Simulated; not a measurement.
# InH2+ (triplet): one geometry, many settings at angle H2–In1–H3 = 91.9°, part 2 of 2

Gaussian basis; the settings change from run to run.

### 7 CCSD(T) on UHF/def2-mTZVP

Contents of in.yaml:

```yaml
crystal:
  periodic: [false, false, false]
  atoms:
    - {symbol: In, position_ang: [0.000000, 0.000000, -0.023590]}
    - {symbol: H, position_ang: [0.000000, 1.413282, 1.343586]}
    - {symbol: H, position_ang: [0.000000, -1.413282, 1.343586]}
basis:
  gaussian: {orbitals: def2-mTZVP}
total_charge: 1
magnetization: {spin_polarized: true, initial_magnetization: 2}
correlation: {method: ccsd_t, electrons: outside_noble_gas, diis_vectors: 1}
accuracy: high
output: {forces: true}
```

Started as:

```bash
$ dft run in.yaml --threads 1 --pin off --events-out ev --progress --plain --max-ram 2393MiB
```

The log of the run:

```text
Functional definition: HF
  name "HF"
  cite "Fock, Z. Phys. 61, 126 (1930) doi:10.1007/BF01340294"
  parent pbe
  exchange = exact_x
  correlation = 0
898 factors; integrals over basis functions are off by at most 3.0e-9 eV
mean field evaluation 1: about -5169.6661 eV, gradient 5.9e0 eV
mean field evaluation 2: about -5169.6940 eV, gradient 5.9e0 eV
mean field evaluation 4: about -5170.3784 eV, gradient 1.1e0 eV
mean field evaluation 8: about -5170.4024 eV, gradient 5.1e-4 eV
mean field evaluation 16: about -5169.6662 eV, gradient 5.9e0 eV
mean field -5170.40240500 eV, -190.0087837592 hartree, gradient 2.7e-8 eV, S^2 2.083940; 0 other end points of the search recorded, 0 dependent functions left out
9 core orbitals not correlated: weight in the atoms' cores, before any rotation towards them, 0.996 or more for the frozen orbitals, at most 0.004 for the correlated occupied ones
reference -5170.40240500 eV, -190.0087837592 hartree; 3, 1 occupied and 30, 32 virtual orbitals, 898 factors
second order -0.63833491 eV of doubles, -0.00000000 eV of singles
cycle   1  -0.84354444 eV  change   -2.1e-1 eV  update   5.7e-2
cycle   2  -1.03302286 eV  change   -1.9e-1 eV  update   3.3e-2
cycle   3  -1.05920582 eV  change   -2.6e-2 eV  update   1.1e-2
cycle   4  -1.07071730 eV  change   -1.2e-2 eV  update   5.7e-3
cycle   5  -1.07208210 eV  change   -1.4e-3 eV  update   2.7e-3
cycle   6  -1.07188780 eV  change    1.9e-4 eV  update   1.5e-3
cycle   7  -1.07111671 eV  change    7.7e-4 eV  update   6.9e-4
cycle   8  -1.07028773 eV  change    8.3e-4 eV  update   4.1e-4
cycle   9  -1.06985832 eV  change    4.3e-4 eV  update   2.3e-4
cycle  10  -1.06948047 eV  change    3.8e-4 eV  update   1.5e-4
cycle  11  -1.06935186 eV  change    1.3e-4 eV  update   8.9e-5
cycle  12  -1.06929298 eV  change    5.9e-5 eV  update   5.5e-5
cycle  13  -1.06930531 eV  change   -1.2e-5 eV  update   2.8e-5
cycle  14  -1.06933015 eV  change   -2.5e-5 eV  update   1.6e-5
cycle  15  -1.06934704 eV  change   -1.7e-5 eV  update   9.5e-6
cycle  16  -1.06936331 eV  change   -1.6e-5 eV  update   6.5e-6
cycle  17  -1.06936988 eV  change   -6.6e-6 eV  update   3.9e-6
cycle  18  -1.06937362 eV  change   -3.7e-6 eV  update   2.4e-6
cycle  19  -1.06937324 eV  change    3.8e-7 eV  update   1.2e-6
cycle  20  -1.06937219 eV  change    1.1e-6 eV  update   7.4e-7
cycle  21  -1.06937142 eV  change    7.7e-7 eV  update   4.2e-7
cycle  22  -1.06937058 eV  change    8.4e-7 eV  update   2.9e-7
cycle  23  -1.06937039 eV  change    1.9e-7 eV  update   1.6e-7
cycle  24  -1.06937019 eV  change    2.0e-7 eV  update   1.1e-7
cycle  25  -1.06937020 eV  change   -9.4e-9 eV  update   5.2e-8
cycle  26  -1.06937024 eV  change   -4.2e-8 eV  update   2.8e-8
cycle  27  -1.06937026 eV  change   -1.3e-8 eV  update   2.2e-8
cycle  28  -1.06937021 eV  change    4.8e-8 eV  update   8.2e-8
cycle  29  -1.06937018 eV  change    2.6e-8 eV  update   3.6e-8
cycle  30  -1.06937018 eV  change    4.6e-9 eV  update   1.2e-8
cycle  31  -1.06937018 eV  change  -1.7e-10 eV  update   5.2e-9
cycle  32  -1.06937018 eV  change  -9.6e-10 eV  update   2.4e-9
cycle  33  -1.06937018 eV  change  -5.8e-10 eV  update   1.1e-9
cycle  34  -1.06937018 eV  change  -6.8e-11 eV  update  5.0e-10
cycle  35  -1.06937018 eV  change   1.1e-10 eV  update  2.5e-10
perturbative correction -0.01304954 eV, -0.0004795617 hartree
the calculation of the forces begins
Total energy: -5171.48482472 eV, -190.0485619501 hartree
Atom 0 at     0.000000     0.000000    -0.023590 Å, force     0.000000     0.000000    -0.797812 eV/Å
Atom 1 at     0.000000     1.413282     1.343586 Å, force     0.000000     0.026647     0.398906 eV/Å
Atom 2 at     0.000000    -1.413282     1.343586 Å, force    -0.000000    -0.026647     0.398906 eV/Å
Dipole moment:     0.000000    -0.000000     0.169267 e Å
```

Run time: 13 s. Hardware: 1 thread of Intel Xeon at 2.50GHz, shared host.

From the report: ⟨S²⟩ of the determinant 2.084 (pure triplet: 2.00); correlation -1.0824 eV; T1 0.029; largest double amplitude 0.11.

### 8 CCSD(T) on UHF/def2-SVP

Contents of in.yaml:

```yaml
crystal:
  periodic: [false, false, false]
  atoms:
    - {symbol: In, position_ang: [0.000000, 0.000000, -0.023590]}
    - {symbol: H, position_ang: [0.000000, 1.413282, 1.343586]}
    - {symbol: H, position_ang: [0.000000, -1.413282, 1.343586]}
basis:
  gaussian: {orbitals: def2-SVP}
total_charge: 1
magnetization: {spin_polarized: true, initial_magnetization: 2}
correlation: {method: ccsd_t, electrons: outside_noble_gas}
```

Launched as before.

The log of the run:

```text
Functional definition: HF
  name "HF"
  cite "Fock, Z. Phys. 61, 126 (1930) doi:10.1007/BF01340294"
  parent pbe
  exchange = exact_x
  correlation = 0
441 factors; integrals over basis functions are off by at most 5.2e-4 eV
mean field evaluation 1: about -5169.6829 eV, gradient 5.7e0 eV
mean field evaluation 2: about -5169.6971 eV, gradient 5.7e0 eV
mean field evaluation 4: about -5170.3362 eV, gradient 7.8e-1 eV
mean field evaluation 8: about -5170.3507 eV, gradient 1.7e-3 eV
mean field evaluation 16: about -5170.3507 eV, gradient 5.0e-6 eV
mean field -5170.35067566 eV, -190.0068827411 hartree, gradient 5.0e-6 eV, S^2 2.080134; 0 other end points of the search recorded, 0 dependent functions left out
9 core orbitals not correlated: weight in the atoms' cores, before any rotation towards them, 0.996 or more for the frozen orbitals, at most 0.004 for the correlated occupied ones
reference -5170.35067566 eV, -190.0068827411 hartree; 3, 1 occupied and 24, 26 virtual orbitals, 441 factors
second order -0.71542940 eV of doubles, -0.00000000 eV of singles
cycle   1  -0.93194861 eV  change   -2.2e-1 eV  update   5.7e-2
cycle   2  -1.11412711 eV  change   -1.8e-1 eV  update   3.3e-2
cycle   3  -1.14107542 eV  change   -2.7e-2 eV  update   1.1e-2
cycle   4  -1.15215921 eV  change   -1.1e-2 eV  update   4.1e-3
cycle   5  -1.15059696 eV  change    1.6e-3 eV  update   1.4e-3
cycle   6  -1.15150328 eV  change   -9.1e-4 eV  update   5.1e-4
cycle   7  -1.15156169 eV  change   -5.8e-5 eV  update   1.6e-4
cycle   8  -1.15141309 eV  change    1.5e-4 eV  update   3.8e-5
cycle   9  -1.15146738 eV  change   -5.4e-5 eV  update   1.0e-5
cycle  10  -1.15145513 eV  change    1.2e-5 eV  update   2.9e-6
cycle  11  -1.15145595 eV  change   -8.2e-7 eV  update   9.6e-7
perturbative correction -0.01543262 eV, -0.0005671381 hartree
Total energy: -5171.51756423 eV, -190.0497651050 hartree
```

Run time: 3.2 s. Hardware: 1 thread of Intel Xeon at 2.50GHz, shared host.

From the report: ⟨S²⟩ of the determinant 2.080 (pure triplet: 2.00); correlation -1.1669 eV; T1 0.030; largest double amplitude 0.11.

### 9 CCSD/def2-TZVP

Contents of in.yaml:

```yaml
crystal:
  periodic: [false, false, false]
  atoms:
    - {symbol: In, position_ang: [0.000000, 0.000000, -0.023590]}
    - {symbol: H, position_ang: [0.000000, 1.413282, 1.343586]}
    - {symbol: H, position_ang: [0.000000, -1.413282, 1.343586]}
basis:
  gaussian: {orbitals: def2-TZVP}
total_charge: 1
magnetization: {spin_polarized: false, initial_magnetization: 2}
hamiltonian: {xc: {name: PBE}}
correlation: {method: ccsd, electrons: outside_noble_gas}
```

Same command.

The log of the run:

```text
Functional definition: PBE
  name "PBE"
  cite "Perdew, Burke & Ernzerhof, Phys. Rev. Lett. 77, 3865 (1996) doi:10.1103/PhysRevLett.77.3865"
  parent pbe
  parameter kappa = 0.804
  parameter beta = 0.06672455060314922
  exchange = pbe_x(kappa = kappa, mu = beta*pi^2/3)
  correlation = pbe_c(beta = beta)
587 factors; integrals over basis functions are off by at most 1.1e-3 eV
mean field evaluation 1: about -5194.5867 eV, gradient 1.3e1 eV
mean field evaluation 2: about -5194.5836 eV, gradient 1.3e1 eV
mean field evaluation 4: about -5195.3117 eV, gradient 1.1e0 eV
mean field evaluation 8: about -5195.3188 eV, gradient 6.3e-2 eV
mean field evaluation 16: about -5195.3188 eV, gradient 3.5e-7 eV
mean field -5195.31882248 eV, -190.9244452125 hartree, gradient 3.2e-7 eV, S^2 2.000000; 0 other end points of the search recorded, 0 dependent functions left out
9 core orbitals not correlated: weight in the atoms' cores, before any rotation towards them, 0.995 or more for the frozen orbitals, at most 0.004 for the correlated occupied ones
reference -5169.63824461 eV, -189.9807013829 hartree; 3, 1 occupied and 50, 52 virtual orbitals, 587 factors
second order -1.10530690 eV of doubles, -0.36858134 eV of singles
cycle   1  -1.71500208 eV  change   -2.4e-1 eV  update   5.4e-2
cycle   2  -1.84649964 eV  change   -1.3e-1 eV  update   2.4e-2
cycle   3  -1.85404087 eV  change   -7.5e-3 eV  update   8.8e-3
cycle   4  -1.86068882 eV  change   -6.6e-3 eV  update   4.2e-3
cycle   5  -1.86071610 eV  change   -2.7e-5 eV  update   1.4e-3
cycle   6  -1.86072841 eV  change   -1.2e-5 eV  update   3.3e-4
cycle   7  -1.86078651 eV  change   -5.8e-5 eV  update   9.9e-5
cycle   8  -1.86074026 eV  change    4.6e-5 eV  update   3.0e-5
cycle   9  -1.86073773 eV  change    2.5e-6 eV  update   8.3e-6
cycle  10  -1.86073831 eV  change   -5.7e-7 eV  update   2.2e-6
Total energy: -5171.49898292 eV, -190.0490822544 hartree
```

Wall time 9.5 s (1 thread of Intel Xeon at 2.50GHz, shared host).

From the report: correlation -1.8607 eV; T1 0.054; largest double amplitude 0.10. The orbitals are Kohn-Sham ones, so correlation energy and T1 don't compare with those on Hartree-Fock orbitals.

### 10 CCSD/def2-SVP

Contents of in.yaml:

```yaml
crystal:
  periodic: [false, false, false]
  atoms:
    - {symbol: In, position_ang: [0.000000, 0.000000, -0.023590]}
    - {symbol: H, position_ang: [0.000000, 1.413282, 1.343586]}
    - {symbol: H, position_ang: [0.000000, -1.413282, 1.343586]}
basis:
  gaussian: {orbitals: def2-SVP, fitting: {mean_field: def2-universal-jkfit}}
total_charge: 1
magnetization: {spin_polarized: true, initial_magnetization: 2}
hamiltonian: {xc: {name: r2SCAN}}
correlation: {method: ccsd, electrons: all}
```

Same command.

The log of the run:

```text
Functional definition: r2SCAN
  name "r2SCAN"
  cite "Furness, Kaplan, Ning, Perdew & Sun, J. Phys. Chem. Lett. 11, 8208 (2020) doi:10.1021/acs.jpclett.0c02405"
  cite "Furness, Kaplan, Ning, Perdew & Sun, J. Phys. Chem. Lett. 11, 9248 (2020) doi:10.1021/acs.jpclett.0c03077"
  parent r2scan
  parameter k0 = 0.174
  parameter k1 = 0.065
  parameter a1 = 4.9479
  exchange = r2scan_x(k0 = k0, k1 = k1, a1 = a1)
  correlation = r2scan_c
254 factors; integrals over basis functions are off by at most 4.7e-1 eV
mean field evaluation 1: about -5196.7305 eV, gradient 5.4e0 eV
mean field evaluation 2: about -5196.7339 eV, gradient 5.4e0 eV
mean field evaluation 4: about -5197.1789 eV, gradient 8.0e-1 eV
mean field evaluation 8: about -5197.1864 eV, gradient 5.0e-3 eV
mean field evaluation 16: about -5197.1864 eV, gradient 8.2e-7 eV
mean field -5197.18644337 eV, -190.9930790143 hartree, gradient 8.2e-7 eV, S^2 2.026913; 0 other end points of the search recorded, 0 dependent functions left out
reference -5169.99472050 eV, -189.9938016300 hartree; 12, 10 occupied and 24, 26 virtual orbitals, 254 factors
second order -2.04975817 eV of doubles, -0.25130812 eV of singles
cycle   1  -2.42537912 eV  change   -1.3e-1 eV  update   6.4e-2
cycle   2  -2.57559980 eV  change   -1.5e-1 eV  update   2.6e-2
cycle   3  -2.61313060 eV  change   -3.8e-2 eV  update   1.4e-2
cycle   4  -2.62352257 eV  change   -1.0e-2 eV  update   5.9e-3
cycle   5  -2.62511573 eV  change   -1.6e-3 eV  update   2.0e-3
cycle   6  -2.62482342 eV  change    2.9e-4 eV  update   6.6e-4
cycle   7  -2.62497169 eV  change   -1.5e-4 eV  update   2.4e-4
cycle   8  -2.62504312 eV  change   -7.1e-5 eV  update   7.2e-5
cycle   9  -2.62498740 eV  change    5.6e-5 eV  update   1.7e-5
cycle  10  -2.62499508 eV  change   -7.7e-6 eV  update   4.9e-6
Total energy: -5172.61971558 eV, -190.0902684199 hartree
```

Wall time 7.5 s (1 thread of Intel Xeon at 2.50GHz, shared host).

From the report: ⟨S²⟩ of the determinant 2.027 (pure triplet: 2.00); correlation -2.6250 eV; T1 0.016; largest double amplitude 0.10. The orbitals are Kohn-Sham ones, so correlation energy and T1 don't compare with those on Hartree-Fock orbitals.

### 11 The runs in one table

| level | correlated | functions | energy (eV) | time |
| --- | --- | --- | --- | --- |
| HF/def2-TZVP |  | 62 | -5170.0507 | 2 s |
| CCSD on ROHF/def2-mTZVP (relativity set) | valence | 42 | -5173.0837 | 4 s |
| CCSDT(Q)/B on UHF/def2-mTZVP | outside noble gas | 42 | -5171.4920 | 9.5 s |
| MRCISD+Q(4,6)/def2-SVP (excited root 2 of an average) | outside noble gas | 36 | -5168.1945 | 7 s |
| CCSD/def2-SVPD (on B3LYP orbitals) | valence | 48 | -5172.3426 | 16 s |
| CCSD(T) on UHF/def2-mTZVP | outside noble gas | 42 | -5171.4848 | 13 s |
| CCSD(T) on UHF/def2-SVP | outside noble gas | 36 | -5171.5176 | 3.2 s |
| CCSD/def2-TZVP (on PBE orbitals) | outside noble gas | 62 | -5171.4990 | 9.5 s |
| CCSD/def2-SVP (on r2SCAN orbitals) | all | 36 | -5172.6197 | 7.5 s |

### 12 Results

The summary covers parts 1 to 2.

```
quantity                                     value
    runs                                         9
quickest                         HF/def2-TZVP, 2 s
 slowest  CCSD/def2-SVPD (on B3LYP orbitals), 16 s
```

What this shows: Total energies in different bases, with other cores or another treatment of relativity can't be set against each other. CCSD/def2-SVPD (on B3LYP orbitals) took 8 times as long as HF/def2-TZVP; the jobs differ in more than the method.
